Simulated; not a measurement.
# CH₆B₂Si: single points with varied inputs

Aim: run CH₆B₂Si under a spread of inputs, and see what each costs and gives.

Program: an electronic-structure code, Gaussian basis. Level of theory: the settings change from run to run. These are calculated values, not measurements.

## Step 1: The molecule

The structure was relaxed beforehand with PBE0-D4 in a triple-zeta def2 set.

SMILES `B1CB[SiH2]1`, 10 atoms, charge 0, spin multiplicity 1.

Atoms are counted from 1 here; the program's logs count them from 0.

Bond lengths: B1–C2 1.562 Å, B1–Si4 2.039 Å, B1–H5 1.193 Å, C2–B3 1.513 Å, C2–H6 1.084 Å, C2–H7 1.150 Å, B3–Si4 1.987 Å, B3–H8 1.194 Å, Si4–H9 1.486 Å, Si4–H10 1.483 Å. Angles: C2–B1–Si4 95.1°, C2–B1–H5 125.1°, Si4–B1–H5 139.8°, B1–C2–B3 86.1°, B1–C2–H6 128.0°, B1–C2–H7 72.0°, B3–C2–H6 132.1°, B3–C2–H7 112.1°, H6–C2–H7 110.4°, C2–B3–Si4 98.8°, C2–B3–H8 122.0°, Si4–B3–H8 131.1°, B1–Si4–B3 62.9°, B1–Si4–H9 109.2°, B1–Si4–H10 123.4°, B3–Si4–H9 115.5°, B3–Si4–H10 125.4°, H9–Si4–H10 111.6°.

As a file:

```
B     0.41733   -0.29946   -0.90744
C     0.92370   -0.69421    0.51664
B    -0.49700   -0.45249    0.97666
Si   -0.96147    1.04681   -0.24127
H     0.83090   -0.74865   -1.93218
H     1.65452   -1.45071    0.77994
H     1.45013    0.28095    0.20990
H    -1.16875   -1.32407    1.44080
H    -0.28506    2.33840    0.04700
H    -2.28109    1.25233   -0.88704
```

## Step 2: revPBE0/x2c-TZVPPall

Options: multiplicity 3, relativity set to scalar, high accuracy.

The input, in.yaml:

```yaml
crystal:
  periodic: [false, false, false]
  atoms:
    - {symbol: B, position_ang: [0.417331, -0.299461, -0.907441]}
    - {symbol: C, position_ang: [0.923697, -0.694213, 0.516642]}
    - {symbol: B, position_ang: [-0.496998, -0.452492, 0.976659]}
    - {symbol: Si, position_ang: [-0.961473, 1.046811, -0.241273]}
    - {symbol: H, position_ang: [0.830903, -0.748650, -1.932183]}
    - {symbol: H, position_ang: [1.654520, -1.450711, 0.779936]}
    - {symbol: H, position_ang: [1.450127, 0.280949, 0.209897]}
    - {symbol: H, position_ang: [-1.168754, -1.324067, 1.440800]}
    - {symbol: H, position_ang: [-0.285060, 2.338402, 0.047001]}
    - {symbol: H, position_ang: [-2.281093, 1.252331, -0.887037]}
basis:
  gaussian: {orbitals: x2c-TZVPPall}
magnetization: {spin_polarized: true, initial_magnetization: 2}
hamiltonian: {xc: {name: revPBE0}, pseudopotentials: {relativity: scalar}}
accuracy: high
output: {forces: true}
```

Run with:

```console
> dft run in.yaml --threads 2 --pin off --events-out ev --progress --plain --max-ram 4352MiB
```

The program printed, shortened:

```text
Functional definition: revPBE0
  name "revPBE0"
  cite "Zhang & Yang, Phys. Rev. Lett. 80, 890 (1998) doi:10.1103/PhysRevLett.80.890"
  cite "Adamo & Barone, J. Chem. Phys. 110, 6158 (1999) doi:10.1063/1.478522"
  cite "Perdew, Burke & Ernzerhof, Phys. Rev. Lett. 77, 3865 (1996) doi:10.1103/PhysRevLett.77.3865"
[...]
3796 factors; integrals over basis functions are off by at most 4.0e-9 eV
[...]
mean field -10376.03228686 eV, -381.3121534148 hartree, gradient 3.9e-8 eV, S^2 2.009358; 2 other end points of the search recorded, 0 dependent functions left out
[...]
reference -10376.03229112 eV, -381.3121535713 hartree; 19, 17 occupied and 200, 202 virtual orbitals, 3796 factors
Total energy: -10376.03229112 eV, -381.3121535713 hartree
Relativity: scalar
Atom 0 at     0.417331    -0.299461    -0.907441 Å, force    -1.119131    -2.018007     0.112501 eV/Å
Atom 1 at     0.923697    -0.694213     0.516642 Å, force     2.391326     2.036682     0.698225 eV/Å
Atom 2 at    -0.496998    -0.452492     0.976659 Å, force     0.577314    -1.465264    -1.437978 eV/Å
Atom 3 at    -0.961473     1.046811    -0.241273 Å, force    -0.684314     1.003076    -0.514075 eV/Å
Atom 4 at     0.830903    -0.748650    -1.932183 Å, force    -0.731587     0.363647    -0.472034 eV/Å
Atom 5 at     1.654520    -1.450711     0.779936 Å, force    -0.191967    -0.173823    -0.163147 eV/Å
Atom 6 at     1.450127     0.280949     0.209897 Å, force     0.536018    -0.763354     1.682470 eV/Å
Atom 7 at    -1.168754    -1.324067     1.440800 Å, force    -0.519838     0.425084     0.040012 eV/Å
Atom 8 at    -0.285060     2.338402     0.047001 Å, force    -0.243230     0.456978     0.050267 eV/Å
Atom 9 at    -2.281093     1.252331    -0.887037 Å, force    -0.014590     0.134982     0.003759 eV/Å
Dipole moment:    -0.043047     0.221035     0.000401 e Å
```

Run time: 21 s. Hardware: 2 threads of Intel Xeon 6975P-C, shared host; peak memory 1.5 GiB.

Largest force 3.218 eV/Å, dipole 1.08 D, ⟨S²⟩ 2.009.

## Step 3: HSE06/def2-TZVPD

Options: unrestricted orbitals, atoms shaken by 0.15 Å, finite nuclei, D3(BJ) dispersion, the search for lower states set to full.

The input, in.yaml:

```yaml
crystal:
  periodic: [false, false, false]
  atoms:
    - {symbol: B, position_ang: [0.402721, -0.168055, -0.969692]}
    - {symbol: C, position_ang: [0.718325, -0.707256, 0.511339]}
    - {symbol: B, position_ang: [-0.605565, -0.571650, 0.807035]}
    - {symbol: Si, position_ang: [-0.915674, 1.027570, -0.022494]}
    - {symbol: H, position_ang: [0.856980, -0.824666, -1.912738]}
    - {symbol: H, position_ang: [1.576903, -1.154289, 0.514102]}
    - {symbol: H, position_ang: [1.391798, 0.219729, 0.330213]}
    - {symbol: H, position_ang: [-1.025277, -1.471835, 1.524892]}
    - {symbol: H, position_ang: [-0.574518, 2.340049, 0.416603]}
    - {symbol: H, position_ang: [-2.245031, 1.422509, -0.938740]}
basis:
  gaussian: {orbitals: def2-TZVPD, nuclear_model: gaussian}
magnetization: {spin_polarized: true, initial_magnetization: 0}
hamiltonian: {xc: {name: HSE06}, dispersion: d3bj}
scf: {lower_state_search: full}
```

Launched as before.

The program printed, shortened:

```text
Functional definition: HSE06
  name "HSE06"
  cite "Heyd, Scuseria & Ernzerhof, J. Chem. Phys. 118, 8207 (2003) doi:10.1063/1.1564060"
  cite "Krukau, Vydrov, Izmaylov & Scuseria, J. Chem. Phys. 125, 224106 (2006) doi:10.1063/1.2404663"
  cite "Heyd & Scuseria, J. Chem. Phys. 120, 7274 (2004) doi:10.1063/1.1668634"
  cite "Ernzerhof & Perdew, J. Chem. Phys. 109, 3313 (1998) doi:10.1063/1.476928"
  cite "Perdew, Burke & Ernzerhof, Phys. Rev. Lett. 77, 3865 (1996) doi:10.1103/PhysRevLett.77.3865"
  parent pbe
[...]
  # The whole range is PBE's own exchange, as in plane waves. The composition of these papers is wPBEh.
[...]
1106 factors; their error is unknown
161 factors; integrals over basis functions are off by at most 4.7e-7 eV
[...]
mean field -10354.41311551 eV, -380.5176635217 hartree, gradient 8.7e-6 eV, S^2 0.000000; 0 other end points of the search recorded, 0 dependent functions left out
reference -10354.41316749 eV, -380.5176654319 hartree; 18, 18 occupied and 190, 190 virtual orbitals, 1106 factors
Total energy: -10354.55540782 eV, -380.5228926677 hartree
```

Wall time 4.4 s (2 threads of Intel Xeon 6975P-C, shared host); peak memory 0.61 GiB.

⟨S²⟩ 0.000.

## Step 4: B97M-V/ANO-RCC-VTZP

Set apart from the defaults: unrestricted orbitals.

The input, in.yaml:

```yaml
crystal:
  periodic: [false, false, false]
  atoms:
    - {symbol: B, position_ang: [0.417331, -0.299461, -0.907441]}
    - {symbol: C, position_ang: [0.923697, -0.694213, 0.516642]}
    - {symbol: B, position_ang: [-0.496998, -0.452492, 0.976659]}
    - {symbol: Si, position_ang: [-0.961473, 1.046811, -0.241273]}
    - {symbol: H, position_ang: [0.830903, -0.748650, -1.932183]}
    - {symbol: H, position_ang: [1.654520, -1.450711, 0.779936]}
    - {symbol: H, position_ang: [1.450127, 0.280949, 0.209897]}
    - {symbol: H, position_ang: [-1.168754, -1.324067, 1.440800]}
    - {symbol: H, position_ang: [-0.285060, 2.338402, 0.047001]}
    - {symbol: H, position_ang: [-2.281093, 1.252331, -0.887037]}
basis:
  gaussian: {orbitals: ANO-RCC-VTZP}
magnetization: {spin_polarized: true, initial_magnetization: 0}
hamiltonian: {xc: {name: B97M-V}}
```

Same command.

The program printed, shortened:

```text
Functional definition: B97M-V
  name "B97M-V"
  cite "Mardirossian & Head-Gordon, J. Chem. Phys. 142, 074111 (2015) doi:10.1063/1.4907719"
  cite "Becke, J. Chem. Phys. 107, 8554 (1997) doi:10.1063/1.475007"
  cite "Vydrov & Van Voorhis, J. Chem. Phys. 133, 244103 (2010) doi:10.1063/1.3521275"
  # Of w^i u^j: cxij and so on, Table III.
[...]
  gx(w, u) = cx00 + cx01*u + cx02*u^2 + (cx10 + cx11*u)*w
  gss(w, u) = css00 + css02*u^2 + css10*w + (css32*w^3 + css42*w^4)*u^2
  gos(w, u) = cos00 + cos01*u + cos03*u^3 + cos10*w + cos32*w^3*u^2
[...]
      + integral(e_c_pw_mod_opposite_spin*gos(b97_w_opposite, b97_u_opposite)) + vv10(b, c)
1442 factors; their error is unknown
[...]
mean field -10380.18226702 eV, -381.4646623728 hartree, gradient 4.4e-5 eV, S^2 0.000000; 0 other end points of the search recorded, 0 dependent functions left out
reference -10380.18234958 eV, -381.4646654068 hartree; 18, 18 occupied and 190, 190 virtual orbitals, 1442 factors
Total energy: -10380.18234958 eV, -381.4646654068 hartree
Relativity: scalar
```

Run time: 13 s. Hardware: 2 threads of Intel Xeon 6975P-C, shared host; peak memory 0.58 GiB.

⟨S²⟩ 0.000.

## Step 5: SPW92/def2-mTZVPP

Set apart from the defaults: relativity set to none.

Edit in.yaml of step 4 so:

```diff
@@ -14,4 +14,4 @@
 basis:
-  gaussian: {orbitals: ANO-RCC-VTZP}
-magnetization: {spin_polarized: true, initial_magnetization: 0}
-hamiltonian: {xc: {name: B97M-V}}
+  gaussian: {orbitals: def2-mTZVPP}
+hamiltonian: {xc: {name: SPW92}, pseudopotentials: {relativity: none}}
+output: {forces: true}
```

The command is unchanged.

The program printed, shortened:

```text
Functional definition: SPW92
  name "SPW92"
  cite "Dirac, Proc. Camb. Phil. Soc. 26, 376 (1930) doi:10.1017/S0305004100016108"
  cite "Slater, Phys. Rev. 81, 385 (1951) doi:10.1103/PhysRev.81.385"
  cite "Perdew & Wang, Phys. Rev. B 45, 13244 (1992) doi:10.1103/PhysRevB.45.13244"
[...]
1124 factors; their error is unknown
[...]
mean field -10305.64694449 eV, -378.7255397916 hartree, gradient 6.3e-5 eV, S^2 0.000000; 0 other end points of the search recorded, 0 dependent functions left out
[...]
reference -10305.64699052 eV, -378.7255414832 hartree; 18, 18 occupied and 96, 96 virtual orbitals, 1124 factors
Total energy: -10305.64699052 eV, -378.7255414832 hartree
Atom 0 at     0.417331    -0.299461    -0.907441 Å, force    -0.090017     0.206889     0.654255 eV/Å
Atom 1 at     0.923697    -0.694213     0.516642 Å, force    -0.566210     0.057184    -0.118767 eV/Å
Atom 2 at    -0.496998    -0.452492     0.976659 Å, force     0.349078     0.216839    -0.346485 eV/Å
Atom 3 at    -0.961473     1.046811    -0.241273 Å, force     0.047373    -0.300398     0.051778 eV/Å
Atom 4 at     0.830903    -0.748650    -1.932183 Å, force     0.049570    -0.104170    -0.192292 eV/Å
Atom 5 at     1.654520    -1.450711     0.779936 Å, force     0.272123    -0.264565     0.118826 eV/Å
Atom 6 at     1.450127     0.280949     0.209897 Å, force     0.085042     0.202363    -0.173519 eV/Å
Atom 7 at    -1.168754    -1.324067     1.440800 Å, force    -0.127067    -0.143256     0.051124 eV/Å
Atom 8 at    -0.285060     2.338402     0.047001 Å, force     0.107256     0.100798     0.037098 eV/Å
Atom 9 at    -2.281093     1.252331    -0.887037 Å, force    -0.127148     0.028317    -0.082017 eV/Å
Dipole moment:     0.245346    -0.024039    -0.026065 e Å
```

It took 0.6 s on 2 threads of Intel Xeon 6975P-C, shared host.

Largest force 0.692 eV/Å, dipole 1.19 D.

## Step 6: CAM-B3LYP/6-31++G**

This run has D3(BJ) dispersion.

Edit in.yaml of step 5 so:

```diff
@@ -14,4 +14,4 @@
 basis:
-  gaussian: {orbitals: def2-mTZVPP}
-hamiltonian: {xc: {name: SPW92}, pseudopotentials: {relativity: none}}
+  gaussian: {orbitals: "6-31++G**"}
+hamiltonian: {xc: {name: CAM-B3LYP}, dispersion: d3bj}
 output: {forces: true}
```

Launched as before.

The program printed, shortened:

```text
Functional definition: CAM-B3LYP
  name "CAM-B3LYP"
  cite "Yanai, Tew & Handy, Chem. Phys. Lett. 393, 51 (2004) doi:10.1016/j.cplett.2004.06.011"
  cite "Iikura, Tsuneda, Yanai & Hirao, J. Chem. Phys. 115, 3540 (2001) doi:10.1063/1.1383587"
  cite "Becke, Phys. Rev. A 38, 3098 (1988) doi:10.1103/PhysRevA.38.3098"
  cite "Lee, Yang & Parr, Phys. Rev. B 37, 785 (1988) doi:10.1103/PhysRevB.37.785"
  cite "Vosko, Wilk & Nusair, Can. J. Phys. 58, 1200 (1980) doi:10.1139/p80-159"
[...]
  # Exact exchange under (alpha + beta erf(omega r))/r, Becke's under what is left of 1/r.
[...]
1031 factors; integrals over basis functions are off by at most 1.1e-3 eV
381 factors; integrals over basis functions are off by at most 2.4e-5 eV
[...]
mean field -10360.86969590 eV, -380.7549384748 hartree, gradient 1.3e-5 eV, S^2 0.000000; 0 other end points of the search recorded, 0 dependent functions left out
[...]
Atom 0 at     0.417331    -0.299461    -0.907441 Å, force     0.059123    -0.053073    -0.227476 eV/Å
Atom 1 at     0.923697    -0.694213     0.516642 Å, force     0.092361     0.203193    -0.127370 eV/Å
Atom 2 at    -0.496998    -0.452492     0.976659 Å, force    -0.141575    -0.032788     0.212011 eV/Å
Atom 3 at    -0.961473     1.046811    -0.241273 Å, force    -0.045841     0.062742    -0.039682 eV/Å
Atom 4 at     0.830903    -0.748650    -1.932183 Å, force    -0.014260     0.025360     0.067302 eV/Å
Atom 5 at     1.654520    -1.450711     0.779936 Å, force    -0.003155    -0.074728    -0.008666 eV/Å
Atom 6 at     1.450127     0.280949     0.209897 Å, force     0.014706    -0.105476     0.121383 eV/Å
Atom 7 at    -1.168754    -1.324067     1.440800 Å, force     0.029141     0.038223    -0.016668 eV/Å
Atom 8 at    -0.285060     2.338402     0.047001 Å, force    -0.053978    -0.048964    -0.017729 eV/Å
Atom 9 at    -2.281093     1.252331    -0.887037 Å, force     0.063478    -0.014489     0.036896 eV/Å
Dipole moment:     0.221337    -0.028479    -0.016504 e Å
```

It took 1.8 s on 2 threads of Intel Xeon 6975P-C, shared host.

Largest force 0.257 eV/Å, dipole 1.07 D.

[end of part 1 of 2]
